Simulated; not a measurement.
# Fr⁵²⁺ in [Ar] 3d10 4s2 4p5: an all-electron calculation

Wanted: eigenvalues, radial structure and energy terms of the francium ion Fr52+.

Program: a radial shooting solver on a logarithmic mesh, Libxc functionals. Level of theory: scalar-relativistic Kohn-Sham, r2SCAN, spin-polarised, spherical densities, finite nucleus; open shells are filled with parallel spins first. These are calculated values, not measurements, unless marked.

**1. What is computed**

- element: francium (Z = 87)
- charge: +52
- electrons: 35
- configuration: [Ar] 3d10 4s2 4p5
- nuclear rms radius: 5.6951 fm

The outer shells:

Fr⁵²⁺
```
[Ar] core
3d [↑↓][↑↓][↑↓][↑↓][↑↓]
4s [↑↓]
4p [↑↓][↑↓][↑ ]
```

In the logs a row gives level, spin channel, occupation and eigenvalue; Etot, Ekin, Encl (electron-nucleus), Eh (Hartree) and Exc are energies, all in hartree; err is the last residual, it the number of iterations.

**2. The run**

Input:

```text
Z 87
configuration [Ar] 3d10 4s2 4p5 5s0 4d0 5p0 4f0
relativity scalar-relativistic
functional r2scan,r2scan
spin polarised
nucleus finite rms 5.6951 fm
c 137.035999084
```

The log of the run:

```text
1s      1   1.0000       -3831.04707297
2s      1   1.0000        -786.10321917
2p      1   3.0000        -680.68737888
3s      1   1.0000        -267.70764759
3p      1   3.0000        -237.62566493
3d      1   5.0000        -210.17494490
4s      1   1.0000        -127.29902942
4p      1   3.0000        -116.05914140
5s      1   0.0000         -73.33604663
4d      1   0.0000        -105.05639982
5p      1   0.0000         -68.07148035
4f      1   0.0000         -95.33495157
1s      2   1.0000       -3830.97067619
2s      2   1.0000        -786.08572871
2p      2   3.0000        -680.64060318
3s      2   1.0000        -267.66708152
3p      2   3.0000        -237.57414335
3d      2   5.0000        -210.12148296
4s      2   1.0000        -127.05750543
4p      2   2.0000        -115.82164339
5s      2   0.0000         -73.19261692
4d      2   0.0000        -104.83412065
5p      2   0.0000         -67.94745437
4f      2   0.0000         -95.15825745
Etot -22222.690484696726
Ekin 25857.41702212066
Encl -51896.81582038853
Eh 4132.480787957391
Exc -315.77247438624437
err 1.273608710096681e-06
it 10
```

**3. Radial structure**

From the orbitals of this run (lengths in bohr):

```tsv
level	occupation	energy (eV)	<r>	outermost maximum (interpolated)	90 % within	nodes
1s up	1	-104248	0.01480	0.00895	0.0273	0
1s down	1	-104246	0.01480	0.00895	0.0273	0
2s up	1	-21391	0.06214	0.0525	0.0968	1
2s down	1	-21390	0.06214	0.0525	0.0968	1
2p up	3	-18522.4	0.05710	0.0442	0.0933	0
2p down	3	-18521.2	0.05710	0.0442	0.0933	0
3s up	1	-7284.7	0.1581	0.147	0.231	2
3s down	1	-7283.6	0.1581	0.147	0.231	2
3p up	3	-6466.1	0.1603	0.148	0.239	1
3p down	3	-6464.7	0.1603	0.148	0.239	1
3d up	5	-5719.2	0.1449	0.121	0.223	0
3d down	5	-5717.7	0.1449	0.121	0.223	0
4s up	1	-3464.0	0.3162	0.312	0.447	3
4s down	1	-3457.4	0.3163	0.312	0.447	3
4p up	3	-3158.1	0.3280	0.325	0.467	2
4p down	2	-3151.7	0.3281	0.324	0.467	2
4d up	0	-2858.7	0.3241	0.318	0.470	1
4d down	0	-2852.7	0.3241	0.317	0.470	1
4f up	0	-2594.2	0.2965	0.259	0.436	0
4f down	0	-2589.4	0.2962	0.259	0.436	0
5s up	0	-1995.6	0.5327	0.550	0.741	4
5s down	0	-1991.7	0.5337	0.551	0.742	4
5p up	0	-1852.3	0.5558	0.576	0.776	3
5p down	0	-1848.9	0.5571	0.578	0.778	3
```

Radial density 4πr²ρ:

```tsv
r (bohr)	4πr²ρ (e/bohr)
0.000652	9.067
0.000927	14.93
0.00133	24.31
0.00191	38.33
0.00271	57.30
0.00388	81.22
0.00557	105.4
0.00791	121.4
0.0113	121.8
0.0161	111.5
0.0231	114.5
0.0331	146.8
0.0471	165.3
0.0675	133.2
0.0968	128.9
0.138	145.7
0.197	76.86
0.281	39.95
0.402	20.96
0.576	1.861
```

Radial Coulomb (F) and exchange (G) integrals, eV:

```tsv
integral	shells	value
F0	4p, 4p	74.323
F2	4p, 4p	38.566
F0	4p, 4s	75.612
G1	4p, 4s	50.787
F0	4p, 3d	93.941
F2	4p, 3d	27.529
G1	4p, 3d	8.875
G3	4p, 3d	9.039
F0	4p, 4d	74.665
F2	4p, 4d	38.080
```

X-ray form factor f at sin θ/λ (1/Å): 0.05: 34.98, 0.15: 34.78, 0.25: 34.39, 0.4: 33.48, 0.6: 31.74, 1: 27.22, 1.5: 21.49.

**4. Results**

| quantity | value |
| --- | --- |
| total energy | -22222.6905 hartree |
| exchange-correlation share of it | 1.42 % |
| −T/E | 1.1636 |
| highest occupied level | 4p down, -3151.7 eV |
| most extended occupied level | 4p down, <r> = 0.328 bohr |
| radius at density 0.001 e/bohr³ | 0.845 bohr |
| maxima of the radial density | 3 |
| ionisation energy, NIST | 3115 (theory) eV |

What this shows: The radial density shows 3 maxima for 4 occupied principal shells; where shells overlap, one shows as a shoulder or not at all. Relativity lifts −T/E to 1.164. Minus the highest eigenvalue, 3151.7 eV, is 101 % of the tabulated ionisation energy (3115 eV). Open shells are spherical and high-spin; term and fine-structure splittings are not resolved. Spin-orbit splitting is averaged out at the scalar-relativistic level.

Run time: the run behind this needed 0.17 s of wall time on one thread (processor not recorded).
